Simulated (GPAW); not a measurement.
Wanted: an ASE script for a GPAW 26.7.0 run.

* Task: relaxation of cell and atoms
* Functional: PBEsol
* Potentials or basis: PAW data sets generated in the run's folder for this functional
* Cutoff: 600 eV
* Basis: pw
* k mesh: 7 × 7 × 3
* Occupations: fermi-dirac, width 0.05 eV
* Spin: no spin polarisation
* Target pressure: 10 GPa
* Maxiter: 150
* Optimizer: BFGS
* Fmax: 0.02 eV/Å
* Max steps: 60
* Target pressure: 10 GPa
* Convergence: density=1e-05 forces=0.0001

The system is PdPtAu.

```xyz
3
Lattice="2.8495 0.0000 0.0000 -1.4248 2.4678 0.0000 0.0000 0.0000 6.9864" Properties=species:S:1:pos:R:3 pbc="T T T"
Au    0.0000    1.6452    0.0206
Pt    1.4248    0.8226    4.6047
Pd    0.0000    0.0000    2.3611
```

The cell comes from a database or a generator and needn't be the stable form of this composition.

These files were run (other wordings do the same):

run.py

```python
from ase import Atoms
from ase.filters import FrechetCellFilter
from ase.io import write
from ase.optimize import BFGS
from ase.units import GPa
from gpaw import GPAW, PW, setup_paths

setup_paths.insert(0, '.')

atoms = Atoms(['Au', 'Pt', 'Pd'],
              cell=[[2.8495180203, 0.0, 0.0],
                    [-1.4247590102, 2.4677549941, 0.0],
                    [0.0, 0.0, 6.986381]],
              scaled_positions=[[0.3333333333, 0.6666666667, 0.002954],
                                [0.6666666667, 0.3333333333, 0.659091],
                                [0.0, 0.0, 0.337955]],
              pbc=True)

calc = GPAW(mode=PW(600),
            xc='PBEsol',
            kpts={'size': (7, 7, 3), 'gamma': True},
            occupations={'name': 'fermi-dirac', 'width': 0.05},
            nbands=39,
            convergence={'density': 1e-05, 'forces': 0.0001},
            maxiter=150,
            txt='gpaw.txt')
atoms.calc = calc
opt = BFGS(FrechetCellFilter(atoms, scalar_pressure=10 * GPa), trajectory='relax.traj', logfile='-')
done = opt.run(fmax=0.02, steps=60)
calc.write('gs.gpw')
write('result.traj', atoms)
print('Converged:', done)
print('Cell:', atoms.cell.cellpar().round(4))
print('Volume:', round(atoms.get_volume(), 4))
print(atoms.get_scaled_positions().round(5))
```

Potentials or basis: PAW data sets generated in the run's folder for this functional, pw.

Launch:

```bash
$ gpaw-setup -f PBEsol Au Pd Pt
$ OMP_NUM_THREADS=1 python run.py
```

Results of the run:

The relaxed volume is 14.98 Å³/atom, the relaxed cell is a = 2.760 Å, b = 2.760 Å, c = 6.813 Å, α = 90.00°, β = 90.00°, γ = 120.00° and the space group after relaxing (to 0.05 Å) is P3m1 (No. 156). The energy change on relaxing (the enthalpy is what falls) is -6.4 meV/atom and the ionic steps are 9. The pressure after relaxing is 9.9 GPa and the largest force after relaxing is 0.017 eV/Å. The band gap on the k mesh is none (metal or under the smearing width).

Caveat: the k mesh is coarse (spacing up to 0.36 Å⁻¹), so the values aren't converged; with these Cu and Au data sets, volumes or pressures lay over 1.5 % or 2 GPa off other programs in two to four cells of ten; the real-space grid changes only in steps as the cell moves.

Wall time 2.2 min on 1 thread of Intel(R) Xeon(R) 6975P-C (Granite Rapids) (shared host), peak memory 0.33 GiB.
